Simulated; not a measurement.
# CaCu2S2: magnetic states, part 4 of 4

The task, for CaCu2S2: make a base run at the listed cell, then find which magnetic order is lowest.

DFT PBE, scalar-relativistic, plane waves, PAW for the base; runs at other levels say so in their headings and inputs. The steps go on from the part before. Steps at another level of theory say so in their titles or inputs.

## 8. Magnetic start with r2SCAN: large parallel starting moments

Contents of input.yaml:

```yaml
crystal:
  lattice:
    - [3.9399999606, 0.0, 0.0]
    - [-1.9699999803, 3.4121400568, 0.0]
    - [0.0, 0.0, 6.523]
  atoms:
    - { symbol: Ca, position: [0.0, 0.0, 0.0] }
    - { symbol: Cu, position: [0.3333333333, 0.6666666667, 0.37649], spin: 2.5 }
    - { symbol: Cu, position: [0.6666666667, 0.3333333333, 0.62351], spin: 2.5 }
    - { symbol: S, position: [0.3333333333, 0.6666666667, 0.7463] }
    - { symbol: S, position: [0.6666666667, 0.3333333333, 0.2537] }
basis:
  ecutwfc: 500
kpoints:
  mp_grid: { grid: [12, 12, 4] }
hamiltonian:
  xc: r2scan
scf:
  occupations: { method: gaussian, width: 0.02 }
output:
  forces: true
  stress: true
  eigenvalues: true
  populations: true
magnetization:
  spin_polarized: true
```

Command:

```sh
> dft run input.yaml --threads 1 --pin off --max-ram 2560MiB --backend cpu --events-out ev --progress --plain --runs-dir out
```

The log of the run:

```text
Warning: RAYON_NUM_THREADS=1 ignored (pool sized by the plan → 1); use --threads N
Engine: dft, aarch64-unknown-linux-gnu
Pseudopotentials: kind: paw
Pseudopotential: Ca, paw, valence charge 10, recommended cutoff 500 eV (meta_gga), Ca.paw
Pseudopotential: Cu, paw, valence charge 19, recommended cutoff 500 eV (meta_gga), Cu.paw
Pseudopotential: S, paw, valence charge 6, recommended cutoff 500 eV (meta_gga), S.paw
Functional definition: r2SCAN
  parameter k0 = 0.174
  parameter k1 = 0.065
  parameter a1 = 4.9479
  exchange = r2scan_x(k0 = k0, k1 = k1, a1 = a1)
  correlation = r2scan_c
Crystal: 5 atoms, lattice volume = 87.694 Å³
Basis set: ecut = 500 eV, 2237 PW (Γ), exchange–correlation on 120×120×192 points (64 copies of the dense FFT grid, shifted against one another)
Bands: 39, of which v1, the nominal top of the filled ones, is band 30 counted from 1 (29 counted from 0)
Symmetry: 12 space group operations
Space group: P-3m1 (ITA 164), of the structure as read, at distance tolerance 4.4e-5 Å
Magnetic group: BNS 164.85 (UNI 1315), of the structure as read, at distance tolerance 4.4e-5 Å
k-points: 69 of 576
Non-local potential: Ca, projectors of the file, l = 0: 3, l = 1: 2, l = 2: 2
Non-local potential: Cu, projectors of the file, l = 0: 3, l = 1: 2, l = 2: 3, l = 3: 1
Non-local potential: S, projectors of the file, l = 0: 2, l = 1: 2, l = 2: 2
PAW form: soft (Blöchl's): semilocal exchange-correlation on the pseudo side does not see the compensation charge
PAW frozen core: Ca, regenerated for the run's functional (the file was generated under x = pbe(κ = 0.804, μ = 0.2195149727645171), c = pbe(β = 0.06672455060314922))
PAW frozen core: Cu, regenerated for the run's functional (the file was generated under x = pbe(κ = 0.804, μ = 0.2195149727645171), c = pbe(β = 0.06672455060314922))
PAW frozen core: S, regenerated for the run's functional (the file was generated under x = pbe(κ = 0.804, μ = 0.2195149727645171), c = pbe(β = 0.06672455060314922))
PAW one-centre angular grid: Ca, 302 points (default); XC on 160 Gauss nodes
PAW one-centre angular grid: Cu, 590 points (default); XC on 160 Gauss nodes
PAW one-centre angular grid: S, 302 points (default); XC on 160 Gauss nodes
Initial density: superposition of atomic densities (chi_scale 0.1, normalization cell, long waves kept (reshape's long-wave potential 0.11 eV rms))
Starting moments: Σ|m| = 5 μB on 2 of 5 sites
Initial wavefunctions: pseudopotential atomic-orbital guess
Functional: x = r2scan, c = r2scan; τ floored in thin density (d = 2e-4 eV/Å³)
SCF iter   1: F=—  HF=-16904.148304 eV  |F-HF|=—  |Δ(HF+E_count)|=         —  Δρ=2.00e-1 (↑2.00e-1 ↓1.30e-1)  dr2=1.51e2  dr2_τ=3.90e-1  dr2_m=1.19e0  M=3.433 μB ∫|m|=3.940 μB  β_m=0.30  ethr=3.10e-3  ⟨swp⟩=10.8  Hψ=30035  notcnv=0
preconditioner: auto → Kerker (q_TF=auto, 2.561 Å⁻¹)  [metal: Δε(μ)=0.002 eV  Ē_g=6.941 eV  σ=0.020 eV  W_gap=0.05  n_scr=22 (ndim 8)  ℏωp=23.8 eV  f_vac=0.003  D(μ)=10.06/eV (n_scr^D=134)]
spin=Collinear: Kerker preconditioning applied to the charge; magnetization (m = ρ↑ − ρ↓) channel mixes plain (no charge-response kernel on spin).
SCF iter   2: F=—  HF=-16902.636367 eV  |F-HF|=—  |Δ(HF+E_count)|=    1.51e0  Δρ=2.42e-1 (↑8.38e-2 ↓2.42e-1)  dr2=1.28e1  dr2_τ=3.30e-1  dr2_m=2.04e1  M=0.000 μB ∫|m|=0.655 μB  β_m=0.30  ethr=3.10e-3  ⟨swp⟩=3.8  Hψ=15209  notcnv=0  defer=262  κ⁻¹=1.0e0(r=1)
preconditioner: auto → Resta (q_TF=auto, 2.561 Å⁻¹)  ε∞=5.3  [insulator: Δε(μ)=1.897 eV  Ē_g=12.437 eV  σ=0.020 eV  W_gap=1.00  n_scr=22 (ndim 8)  ℏωp=25.7 eV  f_vac=0.001  D(μ)=0.00/eV (n_scr^D=0)  ε∞_Penn≈5.3]
spin=Collinear: Resta preconditioning applied to the charge; magnetization (m = ρ↑ − ρ↓) channel mixes plain (no charge-response kernel on spin).
SCF iter   3: F=—  HF=-16899.560094 eV  |F-HF|=—  |Δ(HF+E_count)|=    3.08e0  Δρ=1.25e-1 (↑9.18e-2 ↓1.25e-1)  dr2=1.14e0  dr2_τ=4.93e-2  dr2_m=9.31e0  M=0.000 μB ∫|m|=0.808 μB  β_m=0.30  ethr=3.10e-3  ⟨swp⟩=2.9  Hψ=12854  notcnv=0  defer=277  κ⁻¹=1.3e-2(r=2)
SCF iter   4: F=—  HF=-16900.409103 eV  |F-HF|=—  |Δ(HF+E_count)|=   8.49e-1  Δρ=8.14e-2 (↑8.14e-2 ↓7.56e-2)  dr2=3.83e-1  dr2_τ=3.01e-2  dr2_m=4.93e0  M=0.000 μB ∫|m|=0.689 μB  β_m=0.30  ethr=1.89e-3  ⟨swp⟩=2.1  Hψ=9212  notcnv=0  defer=276  κ⁻¹=1.8e-4(r=3)
SCF iter   5: F=—  HF=-16900.791311 eV  |F-HF|=—  |Δ(HF+E_count)|=   3.82e-1  Δρ=6.43e-2 (↑5.55e-2 ↓6.43e-2)  dr2=6.64e-2  dr2_τ=1.87e-2  dr2_m=2.88e0  M=0.000 μB ∫|m|=0.482 μB  β_m=0.30  ethr=6.38e-4  ⟨swp⟩=2.9  Hψ=8467  notcnv=0  defer=276
Mixer restart at iter 5: flushing history
spin-set hold released at iteration 5 (site moments contracting): the magnetisation degrees of freedom join the quasi-Newton model from the next iteration; the mixer history was flushed
SCF iter   6: F=—  HF=-16901.000009 eV  |F-HF|=—  |Δ(HF+E_count)|=   2.09e-1  Δρ=4.72e-2 (↑4.19e-2 ↓4.72e-2)  dr2=3.33e-2  dr2_τ=9.69e-3  dr2_m=1.59e0  M=0.000 μB ∫|m|=0.378 μB  β_m=0.30  ethr=1.11e-4  ⟨swp⟩=2.0  Hψ=8129  notcnv=0  defer=289  κ⁻¹=1.0e0(r=1)
SCF iter   7: F=—  HF=-16901.249091 eV  |F-HF|=—  |Δ(HF+E_count)|=   2.49e-1  Δρ=1.84e-3 (↑1.78e-3 ↓1.84e-3)  dr2=2.77e-3  dr2_τ=3.13e-5  dr2_m=2.28e-3  M=0.000 μB ∫|m|=0.090 μB  β_m=0.30  ethr=5.54e-5  ⟨swp⟩=3.1  Hψ=11092  notcnv=0  defer=289  κ⁻¹=1.1e-3(r=2)
SCF iter   8: F=—  HF=-16901.251927 eV  |F-HF|=—  |Δ(HF+E_count)|=   2.84e-3  Δρ=1.36e-3 (↑1.36e-3 ↓1.01e-3)  dr2=1.53e-3  dr2_τ=6.75e-6  dr2_m=8.92e-4  M=0.000 μB ∫|m|=0.072 μB  β_m=0.30  ethr=4.62e-6  ⟨swp⟩=1.7  Hψ=7199  notcnv=0  defer=288  κ⁻¹=1.4e-4(r=3)
SCF iter   9: F=—  HF=-16901.257221 eV  |F-HF|=—  |Δ(HF+E_count)|=   5.29e-3  Δρ=4.02e-4 (↑4.02e-4 ↓3.53e-4)  dr2=2.59e-4  dr2_τ=1.58e-6  dr2_m=5.27e-5  M=0.000 μB ∫|m|=0.022 μB  β_m=0.30  ethr=2.56e-6  ⟨swp⟩=2.0  Hψ=10178  notcnv=0  defer=288  κ⁻¹=1.9e-5(r=4)
SCF iter  10: F=—  HF=-16901.257429 eV  |F-HF|=—  |Δ(HF+E_count)|=   2.09e-4  Δρ=3.99e-4 (↑3.99e-4 ↓3.93e-4)  dr2=2.76e-4  dr2_τ=6.80e-7  dr2_m=3.76e-5  M=0.000 μB ∫|m|=0.009 μB  β_m=0.30  ethr=4.31e-7  ⟨swp⟩=2.0  Hψ=8000  notcnv=0  defer=288  κ⁻¹=7.1e-6(r=5)
SCF iter  11: F=—  HF=-16901.257433 eV  |F-HF|=—  |Δ(HF+E_count)|=   3.47e-6  Δρ=9.32e-5 (↑9.32e-5 ↓6.42e-5)  dr2=1.36e-5  dr2_τ=1.53e-7  dr2_m=1.55e-6  M=0.000 μB ∫|m|=0.002 μB  β_m=0.30  ethr=4.31e-7  ⟨swp⟩=2.0  Hψ=7354  notcnv=0  defer=288  κ⁻¹=4.4e-6(r=6)
SCF iter  12: F=—  HF=-16901.257451 eV  |F-HF|=—  |Δ(HF+E_count)|=   1.86e-5  Δρ=1.35e-4 (↑1.29e-4 ↓1.35e-4)  dr2=4.30e-5  dr2_τ=7.23e-8  dr2_m=2.61e-7  M=0.000 μB ∫|m|=0.001 μB  β_m=0.30  ethr=2.27e-8  ⟨swp⟩=2.0  Hψ=7538  notcnv=0  defer=288  κ⁻¹=3.0e-7(r=7)
SCF iter  13: F=—  HF=-16901.257461 eV  |F-HF|=—  |Δ(HF+E_count)|=   9.40e-6  Δρ=7.09e-5 (↑7.09e-5 ↓6.45e-5)  dr2=1.10e-5  dr2_τ=1.39e-8  dr2_m=7.28e-8  M=0.000 μB ∫|m|=0.000 μB  β_m=0.30  ethr=2.27e-8  ⟨swp⟩=2.0  Hψ=7261  notcnv=0  defer=288  κ⁻¹=3.3e-8(r=8)
SCF iter  14: F=—  HF=-16901.257460 eV  |F-HF|=—  |Δ(HF+E_count)|=   1.03e-6  Δρ=4.41e-5 (↑4.41e-5 ↓4.02e-5)  dr2=4.25e-6  dr2_τ=5.69e-9  dr2_m=4.12e-8  M=0.000 μB ∫|m|=0.000 μB  β_m=0.30  ethr=1.83e-8  ⟨swp⟩=1.0  Hψ=5088  notcnv=0  defer=288  κ⁻¹=8.6e-9(r=8)
SCF iter  15: F=—  HF=-16901.257459 eV  |F-HF|=—  |Δ(HF+E_count)|=   9.62e-7  Δρ=8.33e-6 (↑6.63e-6 ↓8.33e-6)  dr2=1.00e-7  dr2_τ=1.40e-10  dr2_m=3.46e-9  M=0.000 μB ∫|m|=0.000 μB  β_m=0.30  ethr=1.67e-10  ⟨swp⟩=10.0  Hψ=24321  notcnv=0  κ⁻¹=3.7e-7(r=8)
SCF iter  16: F=—  HF=-16901.257459 eV  |F-HF|=—  |Δ(HF+E_count)|=   5.85e-8  Δρ=8.76e-6 (↑7.57e-6 ↓8.76e-6)  dr2=1.40e-7  dr2_τ=2.48e-10  dr2_m=1.54e-9  M=0.000 μB ∫|m|=0.000 μB  β_m=0.30  ethr=1.67e-10  ⟨swp⟩=3.0  Hψ=12558  notcnv=0  κ⁻¹=3.1e-7(r=8)
SCF iter  17: F=—  HF=-16901.257459 eV  |F-HF|=—  |Δ(HF+E_count)|=   7.49e-9  Δρ=9.75e-7 (↑9.75e-7 ↓7.80e-7)  dr2=6.72e-10  dr2_τ=7.75e-12  dr2_m=3.29e-10  M=0.000 μB ∫|m|=0.000 μB  β_m=0.30  ethr=1.67e-10  ⟨swp⟩=2.0  Hψ=16083  notcnv=0  κ⁻¹=4.6e-7(r=8)
SCF iter  18: F=—  HF=-16901.257459 eV  |F-HF|=—  |Δ(HF+E_count)|=  8.51e-10  Δρ=5.51e-7 (↑3.64e-7 ↓5.51e-7)  dr2=1.70e-10  dr2_τ=2.22e-12  dr2_m=7.28e-11  M=0.000 μB ∫|m|=0.000 μB  β_m=0.30  ethr=1.12e-12  ⟨swp⟩=2.6  Hψ=10206  notcnv=0  κ⁻¹=9.4e-8(r=8)
SCF iter  19: F=-16901.257459 eV  HF=-16901.257459 eV  |F-HF|=5.82e-11  |Δ(HF+E_count)|=  9.75e-10  Δρ=2.19e-7 (↑1.11e-7 ↓2.19e-7)  dr2=2.16e-11  dr2_τ=3.37e-13  dr2_m=1.56e-11  M=0.000 μB ∫|m|=0.000 μB  ethr=1.00e-12  ⟨swp⟩=2.6  Hψ=10602  notcnv=0
SCF 1 converged in 19 iterations: F = -16901.257459 eV  dr2 = 2.16e-11
WARN: the starting moments were not kept: the SCF closed with an absolute magnetisation of 8.1e-6 μB, where they sum to 5 μB in size (2 sites). That is at most 0.1 of that sum. Measured as dr2_m measures the in/out step, that magnetisation stands 6.0e-12 eV from none, at or under the dr2_threshold of 1.0e-7 eV: it is no larger than a step whose dr2_m would equal this threshold. The system may hold no moment; this SCF shows only that its start led to no more than that. To try another start: raise the starting moments (crystal.atoms[].spin, magnetization.per_species, magnetization.initial_magnetization, or on a non-collinear deck that types none of these the spinor_matrix: blocks that start its atoms; where the total moment is fixed, keep their sum and leave initial_magnetization as it is; typed ones take the place of any that the run laid by itself, positive ones on a crystal's lanthanoids without a Hubbard term where scf.initial_density.shell_occupations: [] is typed) or, if the notice of its spin-set hold's release reads "site moments contracting" or "site moments show no strong build", lengthen the hold (scf.mixing.spin_hold: { on: { confirm: 4 } }). Each may lead to a state that holds a moment. A second SCF, from the converged charge density, with the starting moments and any scf.initial_density.shell_occupations laid on it anew, would have followed, and was not run: the deck does not ask for one (magnetization.retry_lost_moments is false, the default). To let it run, set magnetization.retry_lost_moments: true and run the deck again, where that key's refused combinations let it; where memory then withholds it, that run's warning says so.
this state was not tested for a lower state beside it, because the mixer in use, unlike msr1, does not test its closes by its own steps (another_mixer; see scf.mixing.algorithm and scf.lower_state_search)
SCF converged after 19 iterations
Magnetization: 0.0000 μB (30.0000 up, 30.0000 down)
Absolute magnetization: 0.0000 μB (∫|ρ↑−ρ↓|, with the PAW one-centre terms)
Spin contamination: 0.0000 ħ² per cell (⟨S²⟩ above its minimum at these occupations)
Per-site moments (μB) at R_I (Å): [(1.1853896579861311e-7, 1.160377818273424), (-1.2715826741294833e-7, 0.994806745288067), (-1.2715826727111674e-7, 0.994806745288067), (-1.3183360838717052e-6, 0.994806745288067), (-1.318336084001765e-6, 0.994806745288067)]
Free energy (F): -16901.257459 eV
Harris-Foulkes:  -16901.257459 eV  (|F-HF|=5.82e-11)
Internal energy: -16901.257459 eV  (E = F + TS)
E sigma→0 (E₀):  -16901.257459 eV
Fermi energy:    10.636068 eV
--- Per-component energies (eV) ---
  E_band       = -1088.975298
  E_kinetic    = 1094.749534
  E_local      = -12459.846809  (includes V_loc(G=0)·N_el)
  E_nonlocal   = 933.935039
  E_hartree    = 5513.452407
  E_xc         = -486.745118
  E_vxc        = -629.452382  (∫ρ·V_xc dr)
  E_paw        = -5460.100729  (= ΣΔE_a)
  E_vpaw       = -1092.714953  (= ΣTr[D̂ρ^β])
  E_aug_tail   = 0.000301  (compensation charges beyond the density's cutoff)
  E_vtau       = 37.449716  (kinetic-family band-sum trace: ∫τ·v_τ [+ j·A + Jᵃ·Aᵃ] dr)
  E_ewald      = -6035.659669
  E_core_change = -1.042415  (= ΣΔE_core)
  E_smearing   = -0.000000  (= −TS)
  E_closure    = -0.000000  (closes the sum)
  Σ components = -16901.257459   (vs F -16901.257459, Δ=0.00e0)
--- Forces (eV/Å), atoms counted from 1 ---
  atom   1  Ca     0.00000000     0.00000000     0.00000000
  atom   2  Cu     0.00000000     0.00000000     0.03351482
  atom   3  Cu    -0.00000000     0.00000000    -0.03351482
  atom   4  S      0.00000000    -0.00000000    -0.34608650
  atom   5  S      0.00000000     0.00000000     0.34608650
  max |Σ_I F_I| component: 1.16e-18 eV/Å
--- Stress (GPa, compression-positive) ---
       -2.332962       0.000000       0.000000
       -0.000000      -2.332962       0.000000
        0.000000      -0.000000      -1.956676
  P = ⅓ Tr σ = -2.2075 GPa (-22.075 kbar)
--- Band table (eV; the first three rows and the last of 138) ---
  k-point 0 ↑: bands = ["-105.6162", "-105.6143", "-61.5113", "-61.5031", "-61.4643", "-61.4643", "-61.4558", "-61.4558", "-32.4106", "-12.6428", "-12.5332", "-12.5332", "-4.6977", "-3.7924", "3.7534", "5.6933", "5.6933", "5.7272", "5.7272", "5.8091", "7.4279", "7.4279", "8.0051", "8.1872", "8.1872", "9.2375", "9.2375", "9.7359", "9.8579", "9.8579", "11.4141", "12.4930", "12.9709", "13.4874", "13.4874", "14.2922", "14.2922", "16.3487", "16.3487"]
  k-point 1 ↑: bands = ["-105.6161", "-105.6143", "-61.5113", "-61.5031", "-61.4643", "-61.4643", "-61.4558", "-61.4558", "-32.4106", "-12.6436", "-12.5332", "-12.5332", "-4.5823", "-3.9394", "4.0389", "5.5053", "5.5628", "5.5628", "5.8690", "5.8690", "7.4612", "7.4612", "7.9977", "8.1660", "8.1660", "9.2650", "9.2650", "9.4064", "9.7286", "9.7286", "12.0835", "12.4359", "13.2905", "13.5443", "13.5443", "14.5161", "14.5161", "16.3532", "16.3532"]
  k-point 2 ↑: bands = ["-105.6161", "-105.6143", "-61.5113", "-61.5031", "-61.4643", "-61.4643", "-61.4558", "-61.4558", "-32.4106", "-12.6443", "-12.5332", "-12.5332", "-4.3373", "-4.2151", "4.6267", "4.8907", "5.5053", "5.5053", "5.9379", "5.9379", "7.4971", "7.4971", "7.9976", "8.1437", "8.1437", "9.2198", "9.3139", "9.3139", "9.5822", "9.5822", "12.2467", "12.6022", "13.5338", "13.5338", "14.3321", "15.0498", "15.0498", "15.1334", "15.9455"]
  k-point 68 ↓: bands = ["-105.6152", "-105.6152", "-61.5078", "-61.5078", "-61.4656", "-61.4596", "-61.4596", "-61.4548", "-32.3992", "-12.6389", "-12.6389", "-12.5862", "-3.7055", "-3.7055", "4.1559", "4.1559", "4.8958", "5.2152", "5.8277", "5.8277", "7.3418", "7.4448", "7.7745", "7.7745", "7.9775", "8.1157", "8.1157", "8.7487", "8.7487", "9.0970", "13.3352", "13.3352", "14.3854", "14.8929", "14.8929", "15.2164", "16.0945", "16.0945", "17.3334"]
--- Löwdin populations: 5 sites ---
  site symbol       q [e]    m [muB]
     0     Ca      8.3910     0.0000
     1     Cu     18.4473     0.0000
     2     Cu     18.4473     0.0000
     3      S      7.0246    -0.0000
     4      S      7.0246    -0.0000
  spilling = 0.011086 (of n_electrons = 60.000000)
```

Wall time 2.1 min (1 thread of Arm Neoverse V1, shared host); peak memory 0.84 GiB.

This run gives -3380.2515 eV/atom at zero smearing, pressure -2.21 GPa, largest force 0.346 eV/Å and a gap of 1.56 eV on the mesh. The moments have vanished. The log warns that the starting moments were lost; that the state wasn't tested for a lower one.

## 9. The magnetic starts in order of energy with r2SCAN

All runs keep the base geometry. Energies are extrapolated to zero smearing. The moments by site are integrated in spheres around the atoms, sized by the neighbour distance.

```tsv
start	ends	energy above the lowest (meV/atom)	site moments (μB)	gap on the mesh (eV)	pressure (GPa)	CPU time
no spin	non-magnetic (imposed)	0.00	none	1.56	-2.2	29 s
large parallel starting moments	non-magnetic	0.00	none over 0.05	1.56	-2.2	2.1 min
```

## 10. Outcome

The summary covers parts 1 to 4.

| quantity | value |
| --- | --- |
| base run | pressure -0.7 GPa, largest force 0.26 eV/Å, gap on the mesh 1.08 eV |
| magnetic state | non-magnetic from all starts in the table |
| magnetic state with r2SCAN | non-magnetic from all starts in the table |

What this shows: All starts in the table end without moments: as far as tried, the cell is non-magnetic at this level. All starts in the table with r2SCAN end without moments: as far as tried, the cell is non-magnetic at this level.
